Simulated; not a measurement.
# PdPtSe2: a trial structure relaxed, part 3 of 3

Aim: relax a trial structure of PdPtSe2 and see where it ends.

DFT PBE, scalar-relativistic, plane waves, PAW.

## (5) Spin check on a coarse mesh

input.yaml

```yaml
crystal:
  lattice:
    - [3.7844080993, 0.0, 0.0]
    - [0.0, 3.7844080993, 0.0]
    - [0.0, 0.0, 5.2020205201]
  atoms:
    - { symbol: Pd, position: [0.0, 0.0, 0.0], spin: 1.0 }
    - { symbol: Pt, position: [0.5, 0.5, 0.5], spin: 1.0 }
    - { symbol: Se, position: [0.0, 0.0, 0.5] }
    - { symbol: Se, position: [0.5, 0.5, 0.0] }
basis:
  ecutwfc: 420
kpoints:
  mp_grid: { grid: [4, 4, 4] }
hamiltonian:
  xc: pbe
scf:
  occupations: { method: gaussian, width: 0.1 }
  lower_state_search: "off"
output:
  forces: true
  stress: true
  eigenvalues: true
  populations: true
magnetization:
  spin_polarized: true
```

The run is started by

```bash
$ dft run input.yaml --threads 1 --pin off --max-ram 2560MiB --backend cpu --events-out ev --progress --plain --runs-dir out
```

What it wrote (excerpt; [...] marks lines left out):

```text
[...]
SCF converged after 21 iterations
Magnetization: -0.0000 μB (34.0000 up, 34.0000 down)
Absolute magnetization: 0.0000 μB (∫|ρ↑−ρ↓|, with the PAW one-centre terms)
Spin contamination: 0.0000 ħ² per cell (⟨S²⟩ above its minimum at these occupations)
[...]
        0.177656       0.000000       0.000000
        0.000000       0.177656       0.000000
        0.000000       0.000000      -0.194808
  P = ⅓ Tr σ = 0.0535 GPa (0.535 kbar)
--- Band table (eV; the first three rows and the last of 36) ---
[...]
--- Löwdin populations: 4 sites ---
  site symbol       q [e]    m [muB]
     0     Pd     17.1908    -0.0000
     1     Pt     17.7351    -0.0000
     2     Se     16.2862    -0.0000
     3     Se     16.4500    -0.0000
  spilling = 0.004969 (of n_electrons = 68.000000)
```

Hardware: 1 thread of Arm Neoverse V2, shared host; peak memory 0.4 GiB.

By site:

| atom | Löwdin electrons |
| --- | --- |
| Pd1 | 17.19 |
| Pt2 | 17.73 |
| Se3 | 16.29 |
| Se4 | 16.45 |

The Löwdin counts miss 0.34 of the 68 electrons, which the atomic orbitals do not span, so they are no charges.

The same cell is solved with trial moments on Pd and Pt. The largest site moment that stays is 0.00 μB and the cell's total 0.00 μB. The workflow keeps spin only above 0.25 μB on a site, so the next run goes without spin.

## (6) Relaxation on the finer mesh

The end of the coarse run is made exact in the group found at a tolerance of 0.06 Å and reduced to its primitive cell.

input.yaml

```yaml
crystal:
  lattice:
    - [3.7844080993, 0.0, 0.0]
    - [0.0, 3.7844080993, 0.0]
    - [0.0, 0.0, 5.2020205201]
  atoms:
    - { symbol: Pd, position: [0.0, 0.0, 0.0] }
    - { symbol: Pt, position: [0.5, 0.5, 0.5] }
    - { symbol: Se, position: [0.0, 0.0, 0.5] }
    - { symbol: Se, position: [0.5, 0.5, 0.0] }
basis:
  ecutwfc: 420
kpoints:
  mp_grid: { grid: [12, 12, 10] }
hamiltonian:
  xc: pbe
scf:
  occupations: { method: gaussian, width: 0.1 }
output:
  forces: true
  stress: true
  eigenvalues: true
  write_density: true
  write_potential: true
  elf: true
  volumetric_format: npy
relax:
  adjacent_minimum: "off"
  f_tol: 0.01
  max_steps: 80
  cell: { stress_tol: 0.05 }
```

The run is started by

```bash
$ dft run input.yaml --threads 1 --pin off --max-ram 2560MiB --backend cpu --events-out ev --progress --plain --runs-dir out
```

What it wrote (excerpt; [...] marks lines left out):

```text
Warning: RAYON_NUM_THREADS=1 ignored (pool sized by the plan → 1); use --threads N
[...]
Pseudopotentials: kind: paw
Pseudopotential: Pd, paw, valence charge 18, recommended cutoff 420 eV (normal), Pd.paw
Pseudopotential: Pt, paw, valence charge 18, recommended cutoff 420 eV (normal), Pt.paw
Pseudopotential: Se, paw, valence charge 16, recommended cutoff 420 eV (normal), Se.paw
Functional definition: PBE
[...]
Crystal: 4 atoms, lattice volume = 74.502 Å³
[...]
  cell:  # Å, volume = 74.0078 Å³
    - [3.7403043044372306, 3.7349222496147024e-34, 0.0]
    - [3.7349222496147024e-34, 3.7403043044372306, 0.0]
    - [0.0, 0.0, 5.290099282444962]
  atoms:
    - { symbol: Pd, position: [-2.1649873402254992e-36, -1.0871528968133783e-37, 0.0] }
    - { symbol: Pt, position: [0.5, 0.5, 0.5] }
    - { symbol: Se, position: [2.6060608012183558e-36, -9.62906851463278e-38, 0.5] }
    - { symbol: Se, position: [0.5, 0.5, 0.0] }
```

Run time: 2 min. Hardware: 1 thread of Arm Neoverse V2, shared host; peak memory 0.64 GiB.

The steps of the relaxation:

```csv
step,energy from step 1 (eV/cell),largest force component (eV/Å),pressure (GPa),volume (Å³)
1,0.0000,0.0000,-0.54,74.50
2,-0.0189,0.0000,0.64,73.63
3,-0.0204,0.0000,-0.47,74.30
4,-0.0210,0.0000,0.00,74.01
5,-0.0208,0.0000,0.00,74.01
```

Step 1 is the start. Step 5 repeats the geometry before it on a plane-wave basis chosen anew for that cell, so its energy need not be comparable with the rows above.

|  | before | after | change |
| --- | --- | --- | --- |
| a (Å) | 3.784 | 3.740 | -1.2 % |
| b (Å) | 3.784 | 3.740 | -1.2 % |
| c (Å) | 5.202 | 5.290 | +1.7 % |
| volume (Å³/atom) | 18.63 | 18.50 | -0.7 % |
| shortest distance (Å) | 2.601 | 2.645 | +1.7 % |
| space group (0.01 Å) | P4/mmm | P4/mmm | same |

The run keeps the 16 symmetry operations of the start, so it could not have lowered the symmetry.

Density in a lattice plane of the grid's cell (edges 3.74 and 5.29 Å, at 0.500 of the third edge), which holds Pt and Se.

Ten even steps from '0' (0.04 e/Å³) to '9' (37.94 e/Å³):
```
0000001353100000
0000000010000000
0000000000000000
0000000000000000
0000000000000000
0000000000000000
0000000000000000
0000000111000000
0000001222100000
0000001222100000
0000001222100000
0000000111000000
0000000000000000
0000000000000000
0000000000000000
0000000000000000
0000000000000000
0000000010000000
0000001353100000
0000001696100000
```
Columns run along the first of these edges and rows up along the second, over one cell in 16 and 20 even steps from the bottom left corner. Atoms in the plane (fractional): Pt at (0.50, 0.50), Se at (0.50, 0.00).

ELF in the same plane.

Ten even steps from ' ' (0.03) to '@' (0.76):
```
  ..--##@@@@%%++--++%%@@@@##--..
  ..::**%%@@@@%%%%%%@@@@%%**::..
    ..--**%%@@@@@@@@@@%%**--..  
      ..--++##%%%%%%##++--..    
      ..::--==========--::..    
      ..::--------------::..    
    ..::--==++++++++++==--::..  
    ..--==**##########**==--..  
  ..::--++##%%%%%%%%%%##++--::..
  ..::--++##%%%%%%%%%%##++--::..
  ..::--++##%%%%%%%%%%##++--::..
    ..--==**##########**==--..  
    ..::--==++++++++++==--::..  
      ..::--------------::..    
      ..::--==========--::..    
      ..--++##%%%%%%##++--..    
    ..--**%%@@@@@@@@@@%%**--..  
  ..::**%%@@@@%%%%%%@@@@%%**::..
  ..--##@@@@%%++--++%%@@@@##--..
....==##@@@@##--..--##@@@@##==..
```
Columns run along the first of these edges and rows up along the second, over one cell in 16 and 20 even steps from the bottom left corner. Atoms in the plane (fractional): Pt at (0.50, 0.50), Se at (0.50, 0.00).

Both are smooth fields of the valence electrons: close to the nuclei they are not physical.

The highest ELF values outside the cores: 0.80 on the Se–Pd line, 0.9 Å from Se; 0.79 in the shell around Se, 0.8 Å from Se.

## (7) Results

What follows sums up all 3 parts. Changes of volume or cell count from the first structure of part 1.

| quantity | value |
| --- | --- |
| symmetry at the end (tolerance 0.05 Å) | space group P4/mmm (No. 123) |
| conventional cell | a = 3.740 Å, b = 3.740 Å, c = 5.290 Å, α = 90.00°, β = 90.00°, γ = 90.00° |
| volume | 18.50 Å³/atom |
| energy over the elements | -0.11 eV/atom |
| gap on the mesh | none (metal) |

In words: The space group P4/mmm (No. 123) is kept, and the volume per atom shrinks by 6.6 % from the first guess. A negative formation energy is needed for stability but isn't enough; other structures and compounds were not set against it here. No finished test with a distortion of lower symmetry is shown, so the end may be a saddle point. The runs treat Pt without spin-orbit coupling. Other magnetic orders were not searched.
